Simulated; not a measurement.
# Ti2CS: which structure is lowest, part 2 of 4

Which of 2 starting structures gives the lowest energy for Ti2CS? Each is relaxed alike.

DFT PBE, scalar-relativistic, plane waves, PAW. Earlier steps stand in the parts before.

### Step 4. A run with other settings

The COD entry's cell or inner coordinates are ideal or old and differ from later refinements, so a difference from it is no clean test against experiment.

input.yaml reads:

```yaml
crystal:
  lattice:
    - [3.2028600916, 0.0, 0.0]
    - [-1.6014300458, 2.7737582041, 0.0]
    - [0.0, 0.0, 11.2593673346]
  atoms:
    - { symbol: Ti, position: [0.3333333333, 0.6666666667, 0.0991413609] }
    - { symbol: Ti, position: [0.6666666667, 0.3333333333, 0.5991413609] }
    - { symbol: Ti, position: [0.3333333333, 0.6666666667, 0.4008586391] }
    - { symbol: Ti, position: [0.6666666667, 0.3333333333, 0.9008586391] }
    - { symbol: C, position: [0.0, 0.0, 0.0] }
    - { symbol: C, position: [0.0, 0.0, 0.5] }
    - { symbol: S, position: [0.6666666667, 0.3333333333, 0.25] }
    - { symbol: S, position: [0.3333333333, 0.6666666667, 0.75] }
basis:
  ecutwfc: 420
kpoints:
  mp_grid: { grid: [12, 12, 4] }
hamiltonian:
  xc: pbe
scf:
  occupations: { method: gaussian, width: 1.0 }
  max_iter: 100
output:
  forces: true
  eigenvalues: true
  stress: true
```

Launch:

```console
> dft run input.yaml --threads 1 --pin off --max-ram 2560MiB --backend cpu --events-out ev --progress --plain --runs-dir out
```

The log of the run (excerpt; [...] marks lines left out):

```text
Warning: RAYON_NUM_THREADS=1 ignored (pool sized by the plan → 1); use --threads N
band count auto-derived: 47 (N_el = 68.0; filled up to band 34; 42 by the electrons, moments and atoms)
[...]
Pseudopotentials: kind: paw
Pseudopotential: Ti, paw, valence charge 12, recommended cutoff 420 eV (normal), Ti.paw
Pseudopotential: C, paw, valence charge 4, recommended cutoff 420 eV (normal), C.paw
[...]
  atom   5  C     -0.00000000    -0.00000000     0.00000000
  atom   6  C     -0.00000000     0.00000000     0.00000000
  atom   7  S      0.00000000     0.00000000     0.00000000
  atom   8  S      0.00000000    -0.00000000     0.00000000
[...]
--- Stress (GPa, compression-positive) ---
        2.226232       0.000000       0.000000
        0.000000       2.226232       0.000000
        0.000000       0.000000       1.768998
  P = ⅓ Tr σ = 2.0738 GPa (20.738 kbar)
--- Band table (eV; the first three rows and the last of 57) ---
[...]
```

It took 15 s on 1 thread of Arm Neoverse V1, shared host; peak memory 0.48 GiB.

### Step 5. Can this result be trusted?

This run ends as converged. Convergence says nothing about whether the input makes sense.

The suspect setting: scf.occupations.width is 1.0. Occupations are smeared over electronvolts, wider than many features of the bands.

To undo it: set scf.occupations.width to 0.1.

```tsv
run	ending	energy change	pressure (GPa)	gap (eV)	force (eV/Å)	cycles	time
step 3	converged	0	0.0	0.00	0.01	-	64 s
altered	converged	+9.8 meV/atom (σ→0)	2.1	0.00	0.06	6	15 s
```

Changing the smearing moves the energy by +9.8 meV/atom (σ→0 values), and the pressure goes from 0.0 to 2.1 GPa and the largest force goes from 0.01 to 0.06 eV/Å.

### Step 6. Candidate B: LiRhO2 type (R-3m, No. 166)

It takes space group R-3m (No. 166, trigonal). Conventional cell: a = 3.324 Å, b = 3.324 Å, c = 15.738 Å, α = 90.00°, β = 90.00°, γ = 120.00°. Around Ti (site symmetry 3m) lie 3 C at 2.32 Å and 3 S at 2.32 Å. C (site symmetry -3m) is surrounded by 6 Ti at 2.32 Å. S (site symmetry -3m) has 6 Ti at 2.32 Å as nearest neighbours.

```cif
data_structure
_symmetry_space_group_name_H-M 'P 1'
_symmetry_Int_Tables_number 1
_cell_length_a 5.5861
_cell_length_b 5.5861
_cell_length_c 5.5861
_cell_angle_alpha 34.616
_cell_angle_beta 34.616
_cell_angle_gamma 34.616
_cell_volume 50.19
loop_
_atom_site_label
_atom_site_type_symbol
_atom_site_fract_x
_atom_site_fract_y
_atom_site_fract_z
_atom_site_occupancy
Ti1 Ti 0.25000 0.25000 0.25000 1
Ti2 Ti 0.75000 0.75000 0.75000 1
C1 C 0.50000 0.50000 0.50000 1
S1 S 0.00000 0.00000 0.00000 1
```

### Step 7. Probe: one point at the start (candidate B)

input.yaml reads:

```yaml
crystal:
  lattice:
    - [1.6618791271, 0.9594863613, 5.2461097035]
    - [-1.6618791271, 0.9594863613, 5.2461097035]
    - [0.0, -1.9189727227, 5.2461097035]
  atoms:
    - { symbol: Ti, position: [0.25, 0.25, 0.25], spin: 1.0 }
    - { symbol: Ti, position: [0.75, 0.75, 0.75], spin: 1.0 }
    - { symbol: C, position: [0.5, 0.5, 0.5] }
    - { symbol: S, position: [0.0, 0.0, 0.0] }
basis:
  ecutwfc: 420
kpoints:
  mp_grid: { grid: [6, 6, 6] }
hamiltonian:
  xc: pbe
scf:
  occupations: { method: gaussian, width: 0.1 }
  lower_state_search: "off"
output:
  forces: true
  stress: true
  eigenvalues: true
  populations: true
magnetization:
  spin_polarized: true
```

Launch:

```console
> dft run input.yaml --threads 1 --pin off --max-ram 2560MiB --backend cpu --events-out ev --progress --plain --runs-dir out
```

The log of the run (excerpt; [...] marks lines left out):

```text
Warning: RAYON_NUM_THREADS=1 ignored (pool sized by the plan → 1); use --threads N
[...]
[... 5 set-up lines as earlier in the session ...]
[...]
Crystal: 4 atoms, lattice volume = 50.191 Å³
[...]
WARN: the starting moments were not kept: the SCF closed with an absolute magnetisation of 5.7e-6 μB, where they sum to 2 μB in size (2 sites). That is at most 0.1 of that sum. Measured as dr2_m measures the in/out step, that magnetisation stands 4.4e-12 eV from none, at or under the [...]
  atom   3  C      0.00000000     0.00000000    -0.00000000
  atom   4  S     -0.00000000     0.00000000    -0.00000000
[...]
--- Stress (GPa, compression-positive) ---
        0.216763       0.000000       0.000000
        0.000000       0.216763      -0.000000
        0.000000      -0.000000       2.875559
  P = ⅓ Tr σ = 1.1030 GPa (11.030 kbar)
--- Band table (eV; the first three rows and the last of 64) ---
[... band rows left out ...]
[...]
--- Löwdin populations: 4 sites ---
  site symbol       q [e]    m [muB]
     0     Ti     11.3926    -0.0000
     1     Ti     11.3926    -0.0000
     2      C      4.8709    -0.0000
     3      S      6.0967     0.0000
  spilling = 0.007271 (of n_electrons = 34.000000)
```

Run time: 8.3 s. Hardware: 1 thread of Arm Neoverse V1, shared host; peak memory 0.36 GiB.

Per atom:

```tsv
atom	Löwdin electrons
Ti1	11.39
Ti2	11.39
C3	4.87
S4	6.10
```

The Löwdin counts miss 0.25 of the 34 electrons, which the atomic orbitals do not span, so they are no charges.

From the probe: pressure 1.1 GPa, largest force 3.64 eV/Å, gap on this mesh none (metal). Stress or forces are large, so a loose relaxation on a coarse mesh comes first.

(Part 2 of 4 ends here.)
